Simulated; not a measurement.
# LuW2: one candidate of a structure search, part 2 of 2

The task: take a trial cell of LuW2 to zero force and stress.

DFT PBE, scalar-relativistic, plane waves, PAW.

## Step 4: Final relaxation

The end of the coarse run is made exact in the group found at a tolerance of 0.06 Å and reduced to its primitive cell.

The input, input.yaml:

```yaml
crystal:
  lattice:
    - [0.0, 3.166021827, 3.166021827]
    - [3.166021827, 0.0, 3.166021827]
    - [3.166021827, 3.166021827, 0.0]
  atoms:
    - { symbol: Lu, position: [0.0, 0.0, 0.0] }
    - { symbol: W, position: [0.25, 0.25, 0.25] }
    - { symbol: W, position: [0.75, 0.75, 0.75] }
basis:
  ecutwfc: 420
kpoints:
  mp_grid: { grid: [12, 12, 12] }
hamiltonian:
  xc: pbe
scf:
  occupations: { method: gaussian, width: 0.1 }
output:
  forces: true
  stress: true
  eigenvalues: true
relax:
  adjacent_minimum: "off"
  f_tol: 0.01
  max_steps: 80
  cell: { stress_tol: 0.05 }
```

The run is started by

```bash
$ dft run input.yaml --threads 1 --pin off --max-ram 2048MiB --backend cpu --events-out ev --progress --plain --runs-dir out
```

The log of the run:

```text
Warning: RAYON_NUM_THREADS=1 ignored (pool sized by the plan → 1); use --threads N
Engine: dft, x86_64-unknown-linux-gnu
Pseudopotentials: kind: paw
Pseudopotential: Lu, paw, valence charge 25, recommended cutoff 420 eV (normal), Lu.paw
Pseudopotential: W, paw, valence charge 14, recommended cutoff 420 eV (normal), W.paw
Functional definition: PBE
  parameter kappa = 0.804
  parameter beta = 0.06672455060314922
  exchange = pbe_x(kappa = kappa, mu = beta*pi^2/3)
  correlation = pbe_c(beta = beta)
Crystal: 3 atoms, lattice volume = 63.470 Å³
Basis set: ecut = 420 eV, 1243 PW (Γ), exchange–correlation on 60×60×60 points (8 copies of the dense FFT grid, shifted against one another)
Bands: 32, of which v1, the nominal top of the filled ones, is band 27 counted from 1 (26 counted from 0)
Symmetry: 48 space group operations
Space group: Fm-3m (ITA 225), of the structure as read, at distance tolerance 4.0e-5 Å
k-points: 72 of 1728
Non-local potential: Lu, projectors of the file, l = 0: 3, l = 1: 2, l = 2: 2, l = 3: 3
Non-local potential: W, projectors of the file, l = 0: 3, l = 1: 2, l = 2: 2, l = 3: 1
PAW form: soft (Blöchl's): semilocal exchange-correlation on the pseudo side does not see the compensation charge
PAW one-centre angular grid: Lu, 590 points (default); XC on 64 Gauss nodes
PAW one-centre angular grid: W, 590 points (default); XC on 64 Gauss nodes
Initial density: superposition of atomic densities (neutral atoms: chi_scale 0, normalization atom), corrected by the library's trained network
Initial wavefunctions: pseudopotential atomic-orbital guess
Functional: x = pbe(κ = 0.804, μ = 0.2195149727645171), c = pbe(β = 0.06672455060314922)
SCF iter   1: F=—  HF=-35496.020760 eV  |F-HF|=—  |Δ(HF+E_count)|=         —  Δρ=6.31e-3  dr2=1.80e-2  ethr=1.77e-3  ⟨swp⟩=6.2  Hψ=11259  notcnv=0
preconditioner: auto → Kerker (q_TF=auto, 2.648 Å⁻¹)  [metal: Δε(μ)=0.040 eV  Ē_g=8.288 eV  σ=0.100 eV  W_gap=0.22  n_scr=14 (ndim 8)  ℏωp=27.6 eV  f_vac=0.007  D(μ)=3.18/eV (n_scr^D=26)]
SCF iter   2: F=—  HF=-35496.015811 eV  |F-HF|=—  |Δ(HF+E_count)|=   4.95e-3  Δρ=3.12e-3  dr2=6.90e-3  ethr=3.39e-5  ⟨swp⟩=2.2  Hψ=4790  notcnv=0  defer=1
SCF iter   3: F=—  HF=-35496.014891 eV  |F-HF|=—  |Δ(HF+E_count)|=   9.21e-4  Δρ=1.97e-3  dr2=2.89e-3  ethr=1.30e-5  ⟨swp⟩=2.0  Hψ=2859  notcnv=0  defer=1
SCF iter   4: F=—  HF=-35496.014327 eV  |F-HF|=—  |Δ(HF+E_count)|=   5.64e-4  Δρ=3.85e-4  dr2=1.75e-4  ethr=5.45e-6  ⟨swp⟩=2.0  Hψ=3194  notcnv=0  defer=1
SCF iter   5: F=—  HF=-35496.014344 eV  |F-HF|=—  |Δ(HF+E_count)|=   1.70e-5  Δρ=2.23e-4  dr2=4.78e-5  ethr=3.30e-7  ⟨swp⟩=2.4  Hψ=4231  notcnv=0  defer=1
SCF iter   6: F=—  HF=-35496.014341 eV  |F-HF|=—  |Δ(HF+E_count)|=   2.52e-6  Δρ=7.41e-5  dr2=2.53e-6  ethr=9.01e-8  ⟨swp⟩=2.1  Hψ=3937  notcnv=0  defer=1
SCF iter   7: F=—  HF=-35496.014342 eV  |F-HF|=—  |Δ(HF+E_count)|=   9.93e-7  Δρ=3.73e-5  dr2=8.05e-7  ethr=4.77e-9  ⟨swp⟩=2.2  Hψ=4108  notcnv=0  defer=1
SCF iter   8: F=—  HF=-35496.014342 eV  |F-HF|=—  |Δ(HF+E_count)|=   1.40e-8  Δρ=1.36e-5  dr2=1.43e-7  ethr=1.52e-9  ⟨swp⟩=2.0  Hψ=3573  notcnv=0  defer=1
SCF iter   9: F=-35496.014342 eV  HF=-35496.014342 eV  |F-HF|=8.37e-10  |Δ(HF+E_count)|=   5.34e-8  Δρ=2.19e-6  dr2=2.94e-9  ethr=1.89e-10  ⟨swp⟩=9.7  Hψ=13844  notcnv=0
SCF 1 converged in 9 iterations: F = -35496.014342 eV  dr2 = 2.94e-9
relax step   1: F+E_penalty+E_count = -35496.01434200 eV  Δ(F+E_penalty+E_count) = +0.000e0 eV  max|allowed force component| = 3.701e-17 eV/Å  Δτ_max = 0.0000 Å  P = +0.293 GPa  Ω = 63.470 Å³  (9 SCF iters, dr2 threshold 1.00e-7 eV, accepted)
Crystal: 3 atoms, lattice volume = 63.886 Å³
Initial density: handed on by an earlier stage of this run
Initial wavefunctions: those handed on with the density
iter 1 solved again at ethr=9.37e-7 eV; its pass at ethr=3.10e-3 eV (dr2=4.96e-4 eV) is discarded
SCF iter   1: F=—  HF=-35496.014163 eV  |F-HF|=—  |Δ(HF+E_count)|=         —  Δρ=6.34e-4  dr2=4.97e-4  ethr=9.37e-7  ⟨swp⟩=3.0  Hψ=13554  notcnv=0
preconditioner: auto → Kerker (q_TF=auto, 2.645 Å⁻¹)  [metal: Δε(μ)=0.037 eV  Ē_g=8.292 eV  σ=0.100 eV  W_gap=0.21  n_scr=14 (ndim 8)  ℏωp=27.5 eV  f_vac=0.009  D(μ)=3.22/eV (n_scr^D=26)]
SCF iter   2: F=—  HF=-35496.014061 eV  |F-HF|=—  |Δ(HF+E_count)|=   1.02e-4  Δρ=3.33e-4  dr2=1.72e-4  ethr=9.37e-7  ⟨swp⟩=2.5  Hψ=3406  notcnv=0
SCF iter   3: F=—  HF=-35496.014023 eV  |F-HF|=—  |Δ(HF+E_count)|=   3.77e-5  Δρ=1.48e-4  dr2=1.65e-5  ethr=3.25e-7  ⟨swp⟩=2.0  Hψ=3554  notcnv=0
SCF iter   4: F=—  HF=-35496.014015 eV  |F-HF|=—  |Δ(HF+E_count)|=   8.54e-6  Δρ=6.99e-5  dr2=7.23e-6  ethr=3.12e-8  ⟨swp⟩=3.1  Hψ=4534  notcnv=0
SCF iter   5: F=—  HF=-35496.014013 eV  |F-HF|=—  |Δ(HF+E_count)|=   1.63e-6  Δρ=2.30e-5  dr2=6.93e-7  ethr=1.36e-8  ⟨swp⟩=2.0  Hψ=3639  notcnv=0
SCF iter   6: F=-35496.014013 eV  HF=-35496.014013 eV  |F-HF|=6.42e-9  |Δ(HF+E_count)|=   2.65e-8  Δρ=7.25e-6  dr2=5.90e-8  ethr=4.06e-10  ⟨swp⟩=8.9  Hψ=14576  notcnv=0
SCF 2 converged in 6 iterations: F = -35496.014013 eV  dr2 = 5.90e-8
relax step   2: F+E_penalty+E_count = -35496.01401329 eV  Δ(F+E_penalty+E_count) = +3.287e-4 eV  max|allowed force component| = 1.234e-16 eV/Å  Δτ_max = 0.0000 Å  P = -0.439 GPa  Ω = 63.886 Å³  energy of the carried Pulay correction = -1.344e-4 eV  (6 SCF iters, dr2 threshold 2.15e-7 eV, rejected (line search))
Crystal: 3 atoms, lattice volume = 63.636 Å³
iter 1 solved again at ethr=3.41e-7 eV; its pass at ethr=3.10e-3 eV (dr2=1.81e-4 eV) is discarded
SCF iter   1: F=—  HF=-35496.014495 eV  |F-HF|=—  |Δ(HF+E_count)|=         —  Δρ=3.83e-4  dr2=1.81e-4  ethr=3.41e-7  ⟨swp⟩=3.1  Hψ=13471  notcnv=0
preconditioner: auto → Kerker (q_TF=auto, 2.646 Å⁻¹)  [metal: Δε(μ)=0.043 eV  Ē_g=8.315 eV  σ=0.100 eV  W_gap=0.24  n_scr=14 (ndim 8)  ℏωp=27.5 eV  f_vac=0.008  D(μ)=3.20/eV (n_scr^D=26)]
SCF iter   2: F=—  HF=-35496.014457 eV  |F-HF|=—  |Δ(HF+E_count)|=   3.74e-5  Δρ=2.03e-4  dr2=6.25e-5  ethr=3.41e-7  ⟨swp⟩=2.3  Hψ=3105  notcnv=0
SCF iter   3: F=—  HF=-35496.014439 eV  |F-HF|=—  |Δ(HF+E_count)|=   1.77e-5  Δρ=8.53e-5  dr2=5.48e-6  ethr=1.18e-7  ⟨swp⟩=2.0  Hψ=3531  notcnv=0
SCF iter   4: F=—  HF=-35496.014438 eV  |F-HF|=—  |Δ(HF+E_count)|=   1.19e-6  Δρ=4.20e-5  dr2=2.45e-6  ethr=1.03e-8  ⟨swp⟩=3.0  Hψ=4409  notcnv=0
SCF iter   5: F=—  HF=-35496.014439 eV  |F-HF|=—  |Δ(HF+E_count)|=   4.80e-7  Δρ=1.56e-5  dr2=2.96e-7  ethr=4.63e-9  ⟨swp⟩=2.0  Hψ=3586  notcnv=0
SCF iter   6: F=—  HF=-35496.014439 eV  |F-HF|=—  |Δ(HF+E_count)|=   1.92e-8  Δρ=5.04e-6  dr2=2.95e-8  ethr=5.58e-10  ⟨swp⟩=2.0  Hψ=3821  notcnv=0
SCF iter   7: F=—  HF=-35496.014439 eV  |F-HF|=—  |Δ(HF+E_count)|=   6.44e-9  Δρ=9.94e-7  dr2=5.81e-10  ethr=5.56e-11  ⟨swp⟩=2.1  Hψ=3983  notcnv=0
SCF iter   8: F=—  HF=-35496.014439 eV  |F-HF|=—  |Δ(HF+E_count)|=  6.33e-10  Δρ=6.99e-7  dr2=2.41e-10  ethr=1.10e-12  ⟨swp⟩=3.1  Hψ=5427  notcnv=0
SCF iter   9: F=-35496.014439 eV  HF=-35496.014439 eV  |F-HF|=7.28e-12  |Δ(HF+E_count)|=  9.46e-11  Δρ=8.13e-8  dr2=3.24e-12  ethr=1.00e-12  ⟨swp⟩=7.5  Hψ=17562  notcnv=0
SCF 3 converged in 9 iterations: F = -35496.014439 eV  dr2 = 3.24e-12
relax step   3: F+E_penalty+E_count = -35496.01443869 eV  Δ(F+E_penalty+E_count) = -9.669e-5 eV  max|allowed force component| = 1.588e-16 eV/Å  Δτ_max = 0.0000 Å  P = -0.002 GPa  Ω = 63.636 Å³  energy of the carried Pulay correction = -5.377e-5 eV  (9 SCF iters, accepted)
Initial wavefunctions: pseudopotential atomic-orbital guess (no wavefunctions were taken with the density)
iter 1 solved again at ethr=8.07e-8 eV; its pass at ethr=3.10e-3 eV (dr2=4.28e-5 eV) is discarded
SCF iter   1: F=—  HF=-35496.014489 eV  |F-HF|=—  |Δ(HF+E_count)|=         —  Δρ=4.97e-6  dr2=2.89e-9  ethr=8.07e-8  ⟨swp⟩=5.3  Hψ=20778  notcnv=0
eigensolver tolerance schedule: the retry pair's looser diagonalisation over-reported the residual by 14795.78 of it (diagonalisation noise at 0.63 of the residual, at the tolerance the schedule requests for it); recorded, not acted on — ethr = c·dr2/N_el stays at c = 1.0e-1
preconditioner: auto → Kerker (q_TF=auto, 2.646 Å⁻¹)  [metal: Δε(μ)=0.040 eV  Ē_g=8.311 eV  σ=0.100 eV  W_gap=0.22  n_scr=14 (ndim 8)  ℏωp=27.5 eV  f_vac=0.008  D(μ)=3.20/eV (n_scr^D=26)]
SCF iter   2: F=—  HF=-35496.014488 eV  |F-HF|=—  |Δ(HF+E_count)|=   8.43e-7  Δρ=2.57e-6  dr2=7.48e-10  ethr=5.46e-12  ⟨swp⟩=4.7  Hψ=8502  notcnv=0
SCF iter   3: F=—  HF=-35496.014488 eV  |F-HF|=—  |Δ(HF+E_count)|=  3.78e-10  Δρ=1.03e-6  dr2=1.15e-10  ethr=1.41e-12  ⟨swp⟩=2.4  Hψ=3962  notcnv=0
iter 4 did not close the SCF: its close was put off for the readings that it lacked (scf_convergence_deferred on its scf_iter line)
SCF iter   4: F=-35496.014488 eV  HF=-35496.014488 eV  |F-HF|=7.28e-12  |Δ(HF+E_count)|=  9.46e-11  Δρ=7.30e-8  dr2=1.41e-12  ethr=1.00e-12  ⟨swp⟩=2.6  Hψ=4014  notcnv=0
iter 5 did not close the SCF: its close was put off for the readings that it lacked (scf_convergence_deferred on its scf_iter line)
SCF iter   5: F=-35496.014488 eV  HF=-35496.014488 eV  |F-HF|=1.46e-11  |Δ(HF+E_count)|=  7.28e-12  Δρ=8.01e-8  dr2=2.75e-12  ethr=1.00e-12  ⟨swp⟩=1.0  Hψ=2317  notcnv=0
iter 6 did not close the SCF: its close was put off for the readings that it lacked (scf_convergence_deferred on its scf_iter line)
SCF iter   6: F=-35496.014488 eV  HF=-35496.014488 eV  |F-HF|=0.00e0  |Δ(HF+E_count)|=  7.28e-12  Δρ=2.39e-8  dr2=1.76e-13  ethr=1.00e-12  ⟨swp⟩=1.1  Hψ=2311  notcnv=0
iter 7 did not close the SCF: its close was put off for the readings that it lacked (scf_convergence_deferred on its scf_iter line)
SCF iter   7: F=-35496.014488 eV  HF=-35496.014488 eV  |F-HF|=0.00e0  |Δ(HF+E_count)|=  7.28e-12  Δρ=1.16e-8  dr2=3.90e-14  ethr=1.00e-12  ⟨swp⟩=1.2  Hψ=2368  notcnv=0  recentre
SCF iter   8: F=-35496.014488 eV  HF=-35496.014488 eV  |F-HF|=7.28e-12  |Δ(HF+E_count)|=  7.28e-12  Δρ=5.63e-9  dr2=1.18e-14  ethr=1.00e-12  ⟨swp⟩=6.8  Hψ=14462  notcnv=0
SCF 4 converged in 8 iterations: F = -35496.014488 eV  dr2 = 1.18e-14
relax step   4: F+E_penalty+E_count = -35496.01448772 eV  Δ(F+E_penalty+E_count) = -4.903e-5 eV  max|allowed force component| = 1.866e-16 eV/Å  Δτ_max = 0.0000 Å  P = -0.002 GPa  Ω = 63.636 Å³  stress off target by 1.83e-3 GPa  SCF on the basis re-selected at this cell (its energy is not comparable with the rows above)  (8 SCF iters)
basis re-selected at this cell: Δ(F+E_penalty+E_count) = -4.903e-5 eV, ΔP = +0.000 GPa vs the last step (what re-selecting the basis moved, of the pressure what is left beyond the Pulay correction that the steps carried, after the strain that the cell walked since its last selection, with what the two solves' SCF thresholds leave and, on support functions, any second-order correction that the steps lacked; it is no measure of the basis error at this ecutwfc). This SCF's stress stands 1.83e-3 GPa from its target on what of the cell is left free (relax.cell.stress_tol is 5.00e-2 GPa) and its largest allowed force component is 1.87e-16 eV/Å (relax.f_tol is 1.00e-2 eV/Å): within both
SCF converged after 8 iterations
Free energy (F): -35496.014488 eV
Harris-Foulkes:  -35496.014488 eV  (|F-HF|=7.28e-12)
Internal energy: -35495.998481 eV  (E = F + TS)
E sigma→0 (E₀):  -35496.006484 eV
Entropy (-TS):   -0.016007 eV (-5.336 meV/atom)
Fermi energy:    16.536025 eV
--- Per-component energies (eV) ---
  E_band       = -217.923452
  E_kinetic    = 1324.249892
  E_local      = -8695.004113  (includes V_loc(G=0)·N_el)
  E_nonlocal   = 578.717396
  E_hartree    = 3604.508588
  E_xc         = -750.858798
  E_vxc        = -734.599172  (∫ρ·V_xc dr)
  E_paw        = -24499.640069  (= ΣΔE_a)
  E_vpaw       = 99.695457  (= ΣTr[D̂ρ^β])
  E_aug_tail   = -0.000089  (compensation charges beyond the density's cutoff)
  E_ewald      = -7057.971288
  E_smearing   = -0.016007  (= −TS)
  E_closure    = 0.000000  (closes the sum)
  Σ components = -35496.014488   (vs F -35496.014488, Δ=0.00e0)
--- Forces (eV/Å), atoms counted from 1 ---
  atom   1  Lu     0.00000000     0.00000000    -0.00000000
  atom   2  W      0.00000000    -0.00000000    -0.00000000
  atom   3  W      0.00000000     0.00000000     0.00000000
  max |Σ_I F_I| component: 3.70e-17 eV/Å
--- Stress (GPa, compression-positive) ---
       -0.001828      -0.000000       0.000000
       -0.000000      -0.001828      -0.000000
        0.000000      -0.000000      -0.001828
  P = ⅓ Tr σ = -0.0018 GPa (-0.018 kbar)
--- Band table (eV; the first three rows and the last of 72) ---
  k-point 0: bands = ["-57.2161", "-57.1903", "-38.0022", "-21.5358", "-21.5358", "-21.5358", "-21.3695", "-21.3695", "-21.3695", "-8.8823", "-8.8823", "-8.8823", "9.6485", "12.8186", "12.8755", "12.8755", "12.8755", "12.8768", "12.8768", "12.8768", "13.3459", "13.3459", "15.0945", "15.0945", "15.0945", "16.9142", "16.9142", "16.9142", "19.7385", "19.7385", "19.7385", "20.1715"]
  k-point 1: bands = ["-57.2156", "-57.1907", "-38.0024", "-21.5342", "-21.5332", "-21.5332", "-21.3726", "-21.3726", "-21.3711", "-8.8836", "-8.8810", "-8.8810", "9.7667", "12.8171", "12.8604", "12.8604", "12.8720", "12.8757", "12.8757", "12.8768", "13.4176", "13.4176", "14.9963", "15.1252", "15.1252", "16.8664", "16.8664", "16.9567", "19.3075", "19.3075", "19.3442", "20.5907"]
  k-point 2: bands = ["-57.2143", "-57.1919", "-38.0030", "-21.5286", "-21.5256", "-21.5256", "-21.3814", "-21.3814", "-21.3765", "-8.8870", "-8.8777", "-8.8777", "10.1114", "12.8107", "12.8316", "12.8316", "12.8627", "12.8761", "12.8761", "12.8770", "13.6100", "13.6100", "14.7999", "15.2075", "15.2075", "16.7379", "16.7379", "16.9034", "18.5657", "18.7215", "18.7215", "21.1053"]
  k-point 71: bands = ["-57.2029", "-57.2029", "-38.0064", "-21.5843", "-21.5566", "-21.4595", "-21.4595", "-21.3354", "-21.3327", "-8.8884", "-8.8884", "-8.8446", "12.7326", "12.7326", "12.7770", "12.7992", "12.8428", "12.8580", "12.8580", "13.2036", "13.2036", "13.8675", "14.1659", "15.8364", "15.8364", "16.0531", "16.6369", "16.6369", "17.1082", "17.9431", "18.6750", "20.5683"]
--- Relaxed structure (3 steps of the walk, 2 accepted, 1 SCFs on fresh bases) ---
  F+E_penalty+E_count = -35496.01448772 eV   max|allowed force component| = 1.866e-16 eV/Å   (the final SCF, on the basis selected at the relaxed cell)
  cell:  # Å, volume = 63.6363 Å³
    - [4.076297626316471e-34, 3.168776666312162, 3.168776666312162]
    - [3.168776666312162, 2.9298389189149645e-34, 3.168776666312162]
    - [3.168776666312162, 3.168776666312162, -3.311991821382134e-34]
  atoms:
    - { symbol: Lu, position: [-3.194695548259295e-35, 1.1511464950752502e-35, 1.8904148864079796e-35] }
    - { symbol: W, position: [0.25, 0.25, 0.25] }
    - { symbol: W, position: [0.75, 0.75, 0.75] }
```

Run time: 40 s. Hardware: 1 thread of Intel Xeon Platinum 8259CL at 2.50GHz (Skylake/Cascade Lake), shared host; peak memory 0.5 GiB.

The steps of the relaxation:

```
step  energy from step 1 (eV/cell)  largest force component (eV/Å)  pressure (GPa)  volume (Å³)
   1                        0.0000                          0.0000            0.29        63.47
   2                        0.0003                          0.0000           -0.44        63.89
   3                       -0.0001                          0.0000            0.00        63.64
   4                       -0.0001                          0.0000            0.00        63.64
```

Step 1 is the start. Step 4 repeats the geometry before it on a plane-wave basis chosen anew for that cell, so its energy need not be comparable with the rows above. Step 2 was tried and not accepted.

Lengths and angles in the start's conventional setting:

|  | before | after | change |
| --- | --- | --- | --- |
| a (Å) | 6.332 | 6.338 | +0.1 % |
| b (Å) | 6.332 | 6.338 | +0.1 % |
| c (Å) | 6.332 | 6.338 | +0.1 % |
| volume (Å³/atom) | 21.16 | 21.21 | +0.3 % |
| shortest distance (Å) | 2.742 | 2.744 | +0.1 % |
| space group (0.01 Å) | Fm-3m | Fm-3m | same |

The run keeps the 48 symmetry operations of the start, so it could not have lowered the symmetry.

## Step 5: A run with other settings

Changes to input.yaml since step 4:

```diff
@@ -17,6 +17,8 @@
   occupations: { method: gaussian, width: 0.1 }
+  convergence: { dr2_threshold: 1.0e-14 }
+  max_iter: 80
 output:
   forces: true
+  eigenvalues: true
   stress: true
-  eigenvalues: true
 relax:
```

The run is started by

```bash
$ dft run input.yaml --threads 1 --pin off --max-ram 2048MiB --backend cpu --events-out ev --progress --plain --runs-dir out
```

The log of the run (excerpt; [...] marks lines left out):

```text
Warning: RAYON_NUM_THREADS=1 ignored (pool sized by the plan → 1); use --threads N
[...]
Pseudopotentials: kind: paw
Pseudopotential: Lu, paw, valence charge 25, recommended cutoff 420 eV (normal), Lu.paw
Pseudopotential: W, paw, valence charge 14, recommended cutoff 420 eV (normal), W.paw
Functional definition: PBE
[...]
Crystal: 3 atoms, lattice volume = 63.470 Å³
Basis set: ecut = 420 eV, 1243 PW (Γ), exchange–correlation on 60×60×60 points (8 copies of the dense FFT grid, shifted against one another)
Bands: 32, of which v1, the nominal top of the filled ones, is band 27 counted from 1 (26 counted from 0)
Symmetry: 48 space group operations
Space group: Fm-3m (ITA 225), of the structure as read, at distance tolerance 4.0e-5 Å
k-points: 72 of 1728
[...]
SCF iter   1: F=—  HF=-35496.020760 eV  |F-HF|=—  |Δ(HF+E_count)|=         —  Δρ=6.31e-3  dr2=1.80e-2  ethr=1.77e-3  ⟨swp⟩=6.2  Hψ=11259  notcnv=0
[...]
  atom   3  W     -0.00000000     0.00000000     0.00000000
[...]
--- Stress (GPa, compression-positive) ---
       -0.001695       0.000000       0.000000
       -0.000000      -0.001695       0.000000
        0.000000       0.000000      -0.001695
  P = ⅓ Tr σ = -0.0017 GPa (-0.017 kbar)
--- Band table (eV; the first three rows and the last of 72) ---
[...]
--- Relaxed structure (3 steps of the walk, 2 accepted, 1 SCFs on fresh bases) ---
  F+E_penalty+E_count = -35496.01448775 eV   max|allowed force component| = 1.110e-16 eV/Å   (the final SCF, on the basis selected at the relaxed cell)
  cell:  # Å, volume = 63.6362 Å³
    - [2.038148813158236e-34, 3.168775416704729, 3.168775416704729]
    - [3.168775416704729, -5.6049092361851485e-34, 3.168775416704729]
    - [3.168775416704729, 3.168775416704729, -3.057223219737354e-34]
  atoms:
    - { symbol: Lu, position: [-7.815122994088855e-36, 7.815122994088855e-36, -4.963659198948327e-35] }
    - { symbol: W, position: [0.25, 0.25, 0.25] }
    - { symbol: W, position: [0.7500000000000001, 0.7500000000000001, 0.7500000000000001] }
```

Run time: 49 s. Hardware: 1 thread of Intel Xeon Platinum 8259CL at 2.50GHz (Skylake/Cascade Lake), shared host; peak memory 0.49 GiB.

## Step 6: Checking the result

The program finished normally. Convergence says nothing about whether the input makes sense.

Look at the input: scf.convergence.dr2_threshold is 1.0e-14. What could go wrong: threshold needlessly tight. No harm here: the energy lies within 1 meV an atom of the sound run's.

To undo it: delete scf.convergence.dr2_threshold (the default then holds).

```csv
run,ending,energy change,pressure (GPa),gap (eV),force (eV/Å),cycles,time
step 4,converged,0,0.0,0.00,0.00,-,40 s
altered,converged,0.0 meV/atom,0.0,0.00,0.00,-,49 s
```

The changed convergence setting doesn't alter the result here (within 0.5 meV/atom).

## Step 7: Results

This closing draws on all 2 parts. Changes of volume or cell count from the first structure of part 1.

| quantity | value |
| --- | --- |
| symmetry at the end (tolerance 0.05 Å) | space group Fm-3m (No. 225) |
| conventional cell | a = 6.338 Å, b = 6.338 Å, c = 6.338 Å, α = 90.00°, β = 90.00°, γ = 90.00° |
| volume | 21.21 Å³/atom |
| energy over the elements | +2.02 eV/atom |
| gap on the mesh | none (metal) |

The space group Fm-3m (No. 225) is kept, and the volume per atom grows by 16.3 % from the first guess. The formation energy is positive, so the separate elements lie lower. No finished test with a distortion of lower symmetry is shown, so the end may be a saddle point. Spin-orbit coupling is left out for Lu, W.
